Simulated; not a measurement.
**GaP: a line through a two-coordinate scan**

Aim: follow the energy of GaP (P6_3mc, No. 186; 4 atoms in the cell) along one coordinate, equal normal strain along x, y and z, with the other held at amplitude of mode 4 (77 cm⁻¹) = −0.171 Å.

Method: DFT PBE, scalar-relativistic, plane waves, PAW.

## Step 1: The system as given

The structure is hexagonal, space group P6_3mc (No. 186). Conventional cell: a = 3.881 Å, b = 3.881 Å, c = 6.394 Å, α = 90.00°, β = 90.00°, γ = 120.00°. Ga (site symmetry 3m) is surrounded by 4 P at 2.38 to 2.39 Å. P (site symmetry 3m) has 4 Ga at 2.38 to 2.39 Å as nearest neighbours.

As a file:

```cif
data_structure
_symmetry_space_group_name_H-M 'P6_3mc'
_symmetry_Int_Tables_number 186
_cell_length_a 3.8815
_cell_length_b 3.8815
_cell_length_c 6.3943
_cell_angle_alpha 90.000
_cell_angle_beta 90.000
_cell_angle_gamma 120.000
_cell_volume 83.43
loop_
_atom_site_label
_atom_site_type_symbol
_atom_site_symmetry_multiplicity
_atom_site_Wyckoff_symbol
_atom_site_fract_x
_atom_site_fract_y
_atom_site_fract_z
_atom_site_occupancy
Ga1 Ga 2 b 0.66667 0.33333 0.49995 1
P1 P 2 b 0.66667 0.33333 0.87405 1
```

It goes back to an entry of the Materials Project, which need not be the stable form.

This cell was relaxed beforehand with the same method: volume 20.86 Å³/atom, gap on the mesh 1.29 eV.

## Step 2: Plan of the line

The energy is mapped over a normal mode and a strain (zone-centre modes of the cell shown) (x along [1 0 0], y along [1 2 0], z along [0 0 1] of the conventional cell).

First coordinate, amplitude of mode 4 (77 cm⁻¹), largest displacement in the unstrained cell: 7 values from −0.171 Å. Second coordinate, equal normal strain along x, y and z: 7 values from −2.50 %.

Nothing else is relaxed (the pattern is fixed in fractional coordinates). Energies count from the relaxed high-symmetry cell. Points are written as (first, second).

The modes come from a phonon run on the reference cell, made beforehand.

Displacement patterns for an amplitude of 1 (Å):

```
atom      x1     y1     z1
 Ga1   1.000  0.000  0.000
 Ga2  -1.000  0.000  0.000
  P3  -0.895  0.000  0.000
  P4   0.895  0.000  0.000
```

## Step 3: Point (−0.171 Å, −2.50 %)

File input.yaml:

```yaml
crystal:
  lattice:
    - [3.7844538508, 0.0, 0.0]
    - [-1.8922269254, 3.2774331743, 0.0]
    - [0.0, 0.0, 6.234408651]
  atoms:
    - { symbol: Ga, position: [0.6226114327, 0.3333333333, 0.4999502686] }
    - { symbol: Ga, position: [0.3773885673, 0.6666666667, 0.9999502686] }
    - { symbol: P, position: [0.7060889927, 0.3333333333, 0.8740497314] }
    - { symbol: P, position: [0.2939110073, 0.6666666667, 0.3740497314] }
basis:
  ecutwfc: 420
kpoints:
  mp_grid: { grid: [9, 9, 4] }
hamiltonian:
  xc: pbe
  pseudopotentials: { kind: paw, paw: { folder: soft_1 } }
scf:
  occupations: { method: gaussian, width: 0.05 }
output:
  forces: true
  stress: true
  eigenvalues: true
```

Run with:

```console
$ dft run input.yaml --threads 1 --pin off --max-ram 2048MiB --backend cpu --events-out ev --progress --plain --runs-dir out
```

The program printed (excerpt; [...] marks lines left out):

```text
Warning: RAYON_NUM_THREADS=1 ignored (pool sized by the plan → 1); use --threads N
[...]
Pseudopotentials: kind: paw
Pseudopotential: Ga, paw, valence charge 13, recommended cutoff 420 eV (normal), <dir>
Pseudopotential: P, paw, valence charge 5, recommended cutoff 420 eV (normal), <dir>
Functional definition: PBE
[...]
Crystal: 4 atoms, lattice volume = 77.327 Å³
Basis set: ecut = 420 eV, 1521 PW (Γ), exchange–correlation on 54×54×90 points (8 copies of the dense FFT grid, shifted against one another)
Bands: 22, of which v1, the nominal top of the filled ones, is band 18 counted from 1 (17 counted from 0)
Symmetry: 2 space group operations
Space group: P21 (ITA 4), of the structure as read, at distance tolerance 4.3e-5 Å
k-points: 123 of 324 (time reversal used)
[...]
SCF iter   1: F=—  HF=-9079.247274 eV  |F-HF|=—  |Δ(HF+E_count)|=         —  Δρ=4.80e-2  dr2=1.47e0  ethr=3.10e-3  ⟨swp⟩=6.9  Hψ=14511  notcnv=0
[...]
SCF iter   8: F=-9078.918442 eV  HF=-9078.918442 eV  |F-HF|=7.48e-8  |Δ(HF+E_count)|=   3.83e-6  Δρ=7.03e-6  dr2=3.48e-8  ethr=2.78e-10  ⟨swp⟩=6.1  Hψ=14923  notcnv=0
[...]
SCF converged after 8 iterations
Free energy (F): -9078.918442 eV
[...]
E sigma→0 (E₀):  -9078.918442 eV
Fermi energy:    8.531828 eV
[...]
--- Forces (eV/Å), atoms counted from 1 ---
  atom   1  Ga     0.27089042    -0.02549759     0.15517791
  atom   2  Ga    -0.27089042     0.02549759     0.15517791
  atom   3  P     -0.04463989    -0.00354973    -0.15519198
  atom   4  P      0.04463989     0.00354973    -0.15519198
[...]
--- Stress (GPa, compression-positive) ---
        6.690316       0.219106       0.000000
        0.219106       7.071178       0.000000
        0.000000       0.000000       5.870767
  P = ⅓ Tr σ = 6.5441 GPa (65.441 kbar)
--- Band table (eV; the first three rows and the last of 123) ---
  k-point 0: bands = ["-7.0439", "-6.9598", "-6.9516", "-6.9451", "-6.9340", "-6.9232", "-6.8575", "-6.8463", "-6.8394", "-6.8232", "-5.1740", "-2.9915", "0.8017", "6.4630", "6.5001", "7.5626", "7.6480", "7.8421", "9.3339", "9.9271", "11.1739", "11.7138"]
[...]
```

It took 21 s on 1 thread of Intel Xeon Platinum 8259CL at 2.50GHz (Skylake/Cascade Lake), shared host; peak memory 0.53 GiB.

That is 173 meV from the zero.

## Step 4: Point (−0.171 Å, −1.67 %)

input.yaml, as its differences from that of step 3:

```diff
@@ -2,5 +2,5 @@
   lattice:
-    - [3.7844538508, 0.0, 0.0]
-    - [-1.8922269254, 3.2774331743, 0.0]
-    - [0.0, 0.0, 6.234408651]
+    - [3.8166702272, 0.0, 0.0]
+    - [-1.9083351136, 3.3053333746, 0.0]
+    - [0.0, 0.0, 6.2874810529]
   atoms:
```

Run with:

```console
$ dft run input.yaml --threads 1 --pin off --max-ram 2048MiB --backend cpu --events-out ev --progress --plain --runs-dir out
```

The program printed (excerpt; [...] marks lines left out):

```text
[...]
SCF converged after 8 iterations
Free energy (F): -9078.983742 eV
[...]
E sigma→0 (E₀):  -9078.983742 eV
Fermi energy:    8.211550 eV
[...]
--- Forces (eV/Å), atoms counted from 1 ---
  atom   1  Ga     0.27118299    -0.02497424     0.13420782
  atom   2  Ga    -0.27118299     0.02497424     0.13420782
  atom   3  P     -0.07131920    -0.00371137    -0.13422165
  atom   4  P      0.07131920     0.00371137    -0.13422165
[...]
--- Stress (GPa, compression-positive) ---
        4.120461       0.286006       0.000000
        0.286006       4.506557       0.000000
        0.000000       0.000000       3.423082
  P = ⅓ Tr σ = 4.0167 GPa (40.167 kbar)
--- Band table (eV; the first three rows and the last of 123) ---
  k-point 0: bands = ["-7.3184", "-7.2435", "-7.2347", "-7.2303", "-7.2194", "-7.2086", "-7.1488", "-7.1377", "-7.1315", "-7.1170", "-5.3071", "-3.2108", "0.6237", "6.1695", "6.2059", "7.2323", "7.3186", "7.5052", "8.9297", "9.3841", "10.8597", "11.3859"]
[...]
```

It took 21 s on 1 thread of Intel Xeon Platinum 8259CL at 2.50GHz (Skylake/Cascade Lake), shared host; peak memory 0.49 GiB.

Energy on the map's scale: 108 meV.

## Step 5: The run at (−0.171 Å, −0.83 %)

input.yaml, as its differences from that of step 4:

```diff
@@ -2,5 +2,5 @@
   lattice:
-    - [3.8166702272, 0.0, 0.0]
-    - [-1.9083351136, 3.3053333746, 0.0]
-    - [0.0, 0.0, 6.2874810529]
+    - [3.8492747527, 0.0, 0.0]
+    - [-1.9246373763, 3.333569722, 0.0]
+    - [0.0, 0.0, 6.3411928813]
   atoms:
```

Run with:

```console
$ dft run input.yaml --threads 1 --pin off --max-ram 2048MiB --backend cpu --events-out ev --progress --plain --runs-dir out
```

The program printed (excerpt; [...] marks lines left out):

```text
[...]
SCF converged after 8 iterations
Free energy (F): -9079.020245 eV
[...]
E sigma→0 (E₀):  -9079.020245 eV
Fermi energy:    7.854635 eV
[...]
--- Forces (eV/Å), atoms counted from 1 ---
  atom   1  Ga     0.27064077    -0.02446812     0.11449384
  atom   2  Ga    -0.27064077     0.02446812     0.11449384
  atom   3  P     -0.09605776    -0.00386694    -0.11450552
  atom   4  P      0.09605776     0.00386694    -0.11450552
[...]
--- Stress (GPa, compression-positive) ---
        1.805786       0.346120       0.000000
        0.346120       2.194844       0.000000
        0.000000       0.000000       1.222104
  P = ⅓ Tr σ = 1.7409 GPa (17.409 kbar)
--- Band table (eV; the first three rows and the last of 123) ---
  k-point 0: bands = ["-7.5910", "-7.5244", "-7.5150", "-7.5126", "-7.5020", "-7.4911", "-7.4368", "-7.4259", "-7.4204", "-7.4074", "-5.4375", "-3.4250", "0.4485", "5.8825", "5.9186", "6.9100", "6.9968", "7.1763", "8.5330", "8.8494", "10.5509", "11.0639"]
[...]
```

It took 23 s on 1 thread of Intel Xeon Platinum 8259CL at 2.50GHz (Skylake/Cascade Lake), shared host; peak memory 0.47 GiB.

Energy on the map's scale: 72 meV.

## Step 6: Grid point (−0.171 Å, 0.00 %)

input.yaml, as its differences from that of step 5:

```diff
@@ -2,5 +2,5 @@
   lattice:
-    - [3.8492747527, 0.0, 0.0]
-    - [-1.9246373763, 3.333569722, 0.0]
-    - [0.0, 0.0, 6.3411928813]
+    - [3.8814911291, 0.0, 0.0]
+    - [-1.9407455645, 3.3614699223, 0.0]
+    - [0.0, 0.0, 6.3942652831]
   atoms:
@@ -23 +23,5 @@
   eigenvalues: true
+  write_density: true
+  write_potential: true
+  elf: true
+  volumetric_format: npy
```

Run with:

```console
$ dft run input.yaml --threads 1 --pin off --max-ram 2048MiB --backend cpu --events-out ev --progress --plain --runs-dir out
```

The program printed:

```text
[... 33 lines left out ...]
SCF 1 converged in 8 iterations: F = -9079.029523 eV  dr2 = 3.06e-8
  Residual-converged pass: ⟨swp⟩=1.1  Hψ=3209  notcnv=0  max |occ|·‖R‖ = 7.1e-9 eV (tolerance 1.0e-8 eV)  dr2=3.06e-8  dr2_onsite=2.81e-8  max |Δocc| = 5.5e-83
SCF converged after 8 iterations
Free energy (F): -9079.029523 eV
Harris-Foulkes:  -9079.029523 eV  (|F-HF|=6.40e-8)
Internal energy: -9079.029523 eV  (E = F + TS)
E sigma→0 (E₀):  -9079.029523 eV
Fermi energy:    7.507746 eV
--- Per-component energies (eV) ---
  E_band       = -127.717145
  E_kinetic    = 359.526905
  E_local      = -3391.662203  (includes V_loc(G=0)·N_el)
  E_nonlocal   = -120.517496
  E_hartree    = 2044.633025
  E_xc         = -271.679273
  E_vxc        = -232.998975  (∫ρ·V_xc dr)
  E_paw        = -5100.413636  (= ΣΔE_a)
  E_vpaw       = -831.330166  (= ΣTr[D̂ρ^β])
  E_aug_tail   = -0.000431  (compensation charges beyond the density's cutoff)
  E_ewald      = -2598.916415
  E_smearing   = -0.000000  (= −TS)
  E_closure    = -0.000000  (closes the sum)
  Σ components = -9079.029523   (vs F -9079.029523, Δ=0.00e0)
--- Forces (eV/Å), atoms counted from 1 ---
  atom   1  Ga     0.26933685    -0.02398999     0.09642678
  atom   2  Ga    -0.26933685     0.02398999     0.09642678
  atom   3  P     -0.11840180    -0.00401425    -0.09643643
  atom   4  P      0.11840180     0.00401425    -0.09643643
  max |Σ_I F_I| component: 1.93e-5 eV/Å
--- Stress (GPa, compression-positive) ---
       -0.224210       0.398609       0.000000
        0.398609       0.165704       0.000000
        0.000000       0.000000      -0.704469
  P = ⅓ Tr σ = -0.2543 GPa (-2.543 kbar)
--- Band table (eV; the first three rows and the last of 123) ---
  k-point 0: bands = ["-7.8550", "-7.7959", "-7.7859", "-7.7853", "-7.7750", "-7.7641", "-7.7148", "-7.7040", "-7.6991", "-7.6875", "-5.5626", "-3.6295", "0.2800", "5.6085", "5.6444", "6.6028", "6.6899", "6.8627", "8.1528", "8.3359", "10.2547", "10.7550"]
  k-point 1: bands = ["-7.8463", "-7.8040", "-7.7848", "-7.7830", "-7.7778", "-7.7680", "-7.7107", "-7.7025", "-7.6991", "-7.6912", "-5.3716", "-4.0792", "1.0898", "5.0453", "5.7403", "5.7877", "6.4404", "6.6340", "8.3150", "9.2506", "10.5256", "10.8562"]
  k-point 2: bands = ["-7.8251", "-7.8251", "-7.7824", "-7.7824", "-7.7759", "-7.7759", "-7.7011", "-7.7011", "-7.6998", "-7.6998", "-4.8297", "-4.8297", "2.8889", "2.8889", "6.0721", "6.0721", "6.1688", "6.1688", "8.8212", "8.8212", "11.1617", "11.1617"]
  k-point 122: bands = ["-7.8708", "-7.8708", "-7.7619", "-7.7619", "-7.7464", "-7.7464", "-7.7100", "-7.7100", "-7.6939", "-7.6939", "-3.4416", "-3.4416", "0.7290", "0.7290", "4.2376", "4.2376", "4.8888", "4.8888", "8.9545", "8.9545", "10.4936", "10.4936"]
```

Wall time 30 s (1 thread of Intel Xeon Platinum 8259CL at 2.50GHz (Skylake/Cascade Lake), shared host); peak memory 0.49 GiB.

Density in a lattice plane of the grid's cell (edges 3.88 and 6.39 Å, at 0.333 of the third edge), which holds Ga and P.

Values in e/Å³, 12 rows by 8 columns:
```
 0.37  0.19  0.18  0.30  0.64  0.49  0.33  0.70
 0.29  0.12  0.10  0.22  0.56  0.47  0.33  0.62
 0.14  0.05  0.05  0.12  0.35  0.68  0.71  0.40
 0.07  0.04  0.04  0.11  0.29  0.48  0.41  0.20
 0.09  0.07  0.09  0.23  1.05  3.98  0.99  0.23
 0.19  0.17  0.20  0.43  5.37 42.21  4.72  0.39
 0.28  0.29  0.29  0.36  1.07  4.01  0.99  0.34
 0.22  0.25  0.23  0.19  0.20  0.24  0.19  0.18
 0.11  0.14  0.12  0.08  0.06  0.04  0.06  0.08
 0.07  0.09  0.09  0.07  0.05  0.04  0.04  0.05
 0.11  0.12  0.13  0.12  0.13  0.15  0.15  0.12
 0.25  0.20  0.21  0.24  0.37  0.52  0.53  0.41
```
Columns run along the first of these edges and rows up along the second, over one cell in 8 and 12 even steps from the bottom left corner. Atoms in the plane (fractional): Ga at (0.62, 0.50), P at (0.71, 0.87).

ELF in the same plane.

Ten even steps from '0' (0.00) to '9' (0.90):
```
85323689843589
86324689500179
85323688400169
74112478754688
52001368999987
21000247889875
10001233344543
11112222212222
33344321000223
55665320000124
77776421000235
77777532212246
77776542222356
66665432222245
45543210000113
23332100000001
12222110000000
22222223333222
42222356766665
64223478887888
```
Columns run along the first of these edges and rows up along the second, over one cell in 14 and 20 even steps from the bottom left corner. Atoms in the plane (fractional): Ga at (0.62, 0.50), P at (0.71, 0.87).

Both are smooth fields of the valence electrons: close to the nuclei they are not physical.

Outside the cores ELF peaks at 0.92 on the P–Ga line, 0.8 Å from P.

That is 62 meV from the zero.

## Step 7: Changed: mp_grid.grid [6, 6, 3], ecutwfc left out

input.yaml, as its differences from that of step 6:

```diff
@@ -10,6 +10,4 @@
     - { symbol: P, position: [0.2939110073, 0.6666666667, 0.3740497314] }
-basis:
-  ecutwfc: 420
 kpoints:
-  mp_grid: { grid: [9, 9, 4] }
+  mp_grid: { grid: [6, 6, 3] }
 hamiltonian:
@@ -21,7 +19,3 @@
   forces: true
+  eigenvalues: true
   stress: true
-  eigenvalues: true
-  write_density: true
-  write_potential: true
-  elf: true
-  volumetric_format: npy
```

Run with:

```console
$ dft run input.yaml --threads 1 --pin off --max-ram 2048MiB --backend cpu --events-out ev --progress --plain --runs-dir out
```

The program printed (excerpt; [...] marks lines left out):

```text
Warning: RAYON_NUM_THREADS=1 ignored (pool sized by the plan → 1); use --threads N
[...]
[... 4 set-up lines as earlier in the session ...]
[...]
Crystal: 4 atoms, lattice volume = 83.429 Å³
Basis set: ecut = 420 eV, 1665 PW (Γ), exchange–correlation on 54×54×90 points (8 copies of the dense FFT grid, shifted against one another)
Bands: 22, of which v1, the nominal top of the filled ones, is band 18 counted from 1 (17 counted from 0)
[... 1 set-up line as earlier in the session ...]
Space group: P21 (ITA 4), of the structure as read, at distance tolerance 4.4e-5 Å
k-points: 40 of 108 (time reversal used)
[...]
SCF iter   1: F=—  HF=-9079.299545 eV  |F-HF|=—  |Δ(HF+E_count)|=         —  Δρ=4.55e-2  dr2=1.39e0  ethr=3.10e-3  ⟨swp⟩=7.0  Hψ=4695  notcnv=0
[...]
SCF iter   8: F=-9079.007301 eV  HF=-9079.007301 eV  |F-HF|=6.49e-8  |Δ(HF+E_count)|=   4.58e-6  Δρ=5.83e-6  dr2=3.09e-8  ethr=2.78e-10  ⟨swp⟩=6.1  Hψ=4923  notcnv=0
[...]
SCF converged after 8 iterations
Free energy (F): -9079.007301 eV
[...]
E sigma→0 (E₀):  -9079.007301 eV
Fermi energy:    7.511920 eV
[...]
--- Forces (eV/Å), atoms counted from 1 ---
  atom   1  Ga     0.27295525    -0.02488580     0.09919789
  atom   2  Ga    -0.27295525     0.02488580     0.09919789
  atom   3  P     -0.11190008    -0.00373745    -0.09920827
  atom   4  P      0.11190008     0.00373745    -0.09920827
[...]
--- Stress (GPa, compression-positive) ---
       -0.187833       0.389667       0.000000
        0.389667       0.211721       0.000000
        0.000000       0.000000      -0.723165
  P = ⅓ Tr σ = -0.2331 GPa (-2.331 kbar)
--- Band table (eV; the first three rows and the last of 40) ---
  k-point 0: bands = ["-7.8556", "-7.7966", "-7.7864", "-7.7858", "-7.7755", "-7.7646", "-7.7155", "-7.7048", "-7.6999", "-7.6883", "-5.5582", "-3.6246", "0.2830", "5.6128", "5.6493", "6.6079", "6.6952", "6.8683", "8.1555", "8.3400", "10.2562", "10.7567"]
[...]
```

It took 8.1 s on 1 thread of Intel Xeon Platinum 8259CL at 2.50GHz (Skylake/Cascade Lake), shared host; peak memory 0.38 GiB.

```
    run     ending  energy change  pressure (GPa)  gap (eV)  force (eV/Å)  cycles   time
 step 6  converged              0            -0.3      1.29          0.29       8   30 s
variant  converged  +5.6 meV/atom            -0.2      1.29          0.29       8  8.1 s
```

Changing the k-point mesh moves the energy by +5.6 meV/atom. The energy is not variational in the mesh, so the sign tells nothing. The variant is not converged in its settings.

## Step 8: Point (−0.171 Å, 0.83 %)

input.yaml, as its differences from that of step 6:

```diff
@@ -2,5 +2,5 @@
   lattice:
-    - [3.8814911291, 0.0, 0.0]
-    - [-1.9407455645, 3.3614699223, 0.0]
-    - [0.0, 0.0, 6.3942652831]
+    - [3.9137075054, 0.0, 0.0]
+    - [-1.9568537527, 3.3893701227, 0.0]
+    - [0.0, 0.0, 6.4473376849]
   atoms:
@@ -23,5 +23 @@
   eigenvalues: true
-  write_density: true
-  write_potential: true
-  elf: true
-  volumetric_format: npy
```

Run with:

```console
$ dft run input.yaml --threads 1 --pin off --max-ram 2048MiB --backend cpu --events-out ev --progress --plain --runs-dir out
```

The program printed (excerpt; [...] marks lines left out):

```text
Warning: RAYON_NUM_THREADS=1 ignored (pool sized by the plan → 1); use --threads N
[...]
[... 4 set-up lines as earlier in the session ...]
[...]
Crystal: 4 atoms, lattice volume = 85.524 Å³
Basis set: ecut = 420 eV, 1689 PW (Γ), exchange–correlation on 54×54×90 points (8 copies of the dense FFT grid, shifted against one another)
Bands: 22, of which v1, the nominal top of the filled ones, is band 18 counted from 1 (17 counted from 0)
[... 2 set-up lines as earlier in the session ...]
k-points: 123 of 324 (time reversal used)
[...]
SCF iter   1: F=—  HF=-9079.289539 eV  |F-HF|=—  |Δ(HF+E_count)|=         —  Δρ=4.43e-2  dr2=1.34e0  ethr=3.10e-3  ⟨swp⟩=6.9  Hψ=14372  notcnv=0
[...]
SCF iter   8: F=-9079.014380 eV  HF=-9079.014380 eV  |F-HF|=6.78e-8  |Δ(HF+E_count)|=   4.51e-6  Δρ=5.90e-6  dr2=3.02e-8  ethr=2.78e-10  ⟨swp⟩=6.0  Hψ=15567  notcnv=0
[...]
SCF converged after 8 iterations
Free energy (F): -9079.014380 eV
[...]
E sigma→0 (E₀):  -9079.014380 eV
Fermi energy:    7.172019 eV
[...]
--- Forces (eV/Å), atoms counted from 1 ---
  atom   1  Ga     0.26733080    -0.02353961     0.07968012
  atom   2  Ga    -0.26733080     0.02353961     0.07968012
  atom   3  P     -0.13879239    -0.00415713    -0.07968916
  atom   4  P      0.13879239     0.00415713    -0.07968916
[...]
--- Stress (GPa, compression-positive) ---
       -2.020988       0.444833       0.000000
        0.444833      -1.632021       0.000000
        0.000000       0.000000      -2.405996
  P = ⅓ Tr σ = -2.0197 GPa (-20.197 kbar)
--- Band table (eV; the first three rows and the last of 123) ---
[... band rows left out ...]
[...]
```

It took 23 s on 1 thread of Intel Xeon Platinum 8259CL at 2.50GHz (Skylake/Cascade Lake), shared host; peak memory 0.49 GiB.

That is 78 meV from the zero.

## Step 9: The same system, input altered

input.yaml, as its differences from that of step 8:

```diff
@@ -15,3 +15,3 @@
 hamiltonian:
-  xc: pbe
+  xc: lda+u
   pseudopotentials: { kind: paw, paw: { folder: soft_1 } }
@@ -19,5 +19,6 @@
   occupations: { method: gaussian, width: 0.05 }
+  max_iter: 75
 output:
   forces: true
+  eigenvalues: true
   stress: true
-  eigenvalues: true
```

Run with:

```console
$ dft run input.yaml --threads 1 --pin off --max-ram 2048MiB --backend cpu --events-out ev --progress --plain --runs-dir out
```

The program printed:

```text
Error: YAML parse error: error: line 16 column 7: hamiltonian.xc: unknown variant `lda+u`, expected one of `lda`, `lda-pw`, `pw92`, `pbe`, `pbesol`, `rpbe`, `revpbe`, `blyp`, `pbe0`, `revpbe0`, `b3lyp`, `b3lyp5`, `hse06`, `wpbeh`, `hiss`, `lc_wpbe`, `cam_b3lyp`, `hf`, `r2scan`, `r2scanh`, `r2scan0`, `r2scan50`
  --> <input>:16:7
   |
14 |   mp_grid: { grid: [9, 9, 4] }
15 | hamiltonian:
16 |   xc: lda+u
   |       ^ hamiltonian.xc: unknown variant `lda+u`, expected one of `lda`, `lda-pw`, `pw92`, `pbe`, `pbesol`, `rpbe`, `revpbe`, `blyp`, `pbe0`, `revpbe0`, `b3lyp`, `b3lyp5`, `hse06`, `wpbeh`, `hiss`, `lc_wpbe`, `cam_b3lyp`, `hf`, `r2scan`, `r2scanh`, `r2scan0`, `r2scan50`
17 |   pseudopotentials: { kind: paw, paw: { folder: soft_1 } }
18 | scf:
   |
```

Wall time 0.03 s (1 thread of Intel Xeon Platinum 8259CL at 2.50GHz (Skylake/Cascade Lake), shared host); peak memory 0.031 GiB.

## Step 10: What went wrong

The run ended at the input check. Its message: «line 16 column 7: hamiltonian.xc: unknown variant `lda+u`, expected one of `lda`, `lda-pw`, `pw92`, `pbe`, `pbesol`, `rpbe`, `revpbe`, `blyp`, ...»

The suspect setting: hamiltonian.xc is lda+u. No functional of that name is defined in this program.

Fix: set hamiltonian.xc to pbe. Any name on the list would pass the check; a listed functional of a like name need not be the same functional.

(Continued in part 2 of 2.)
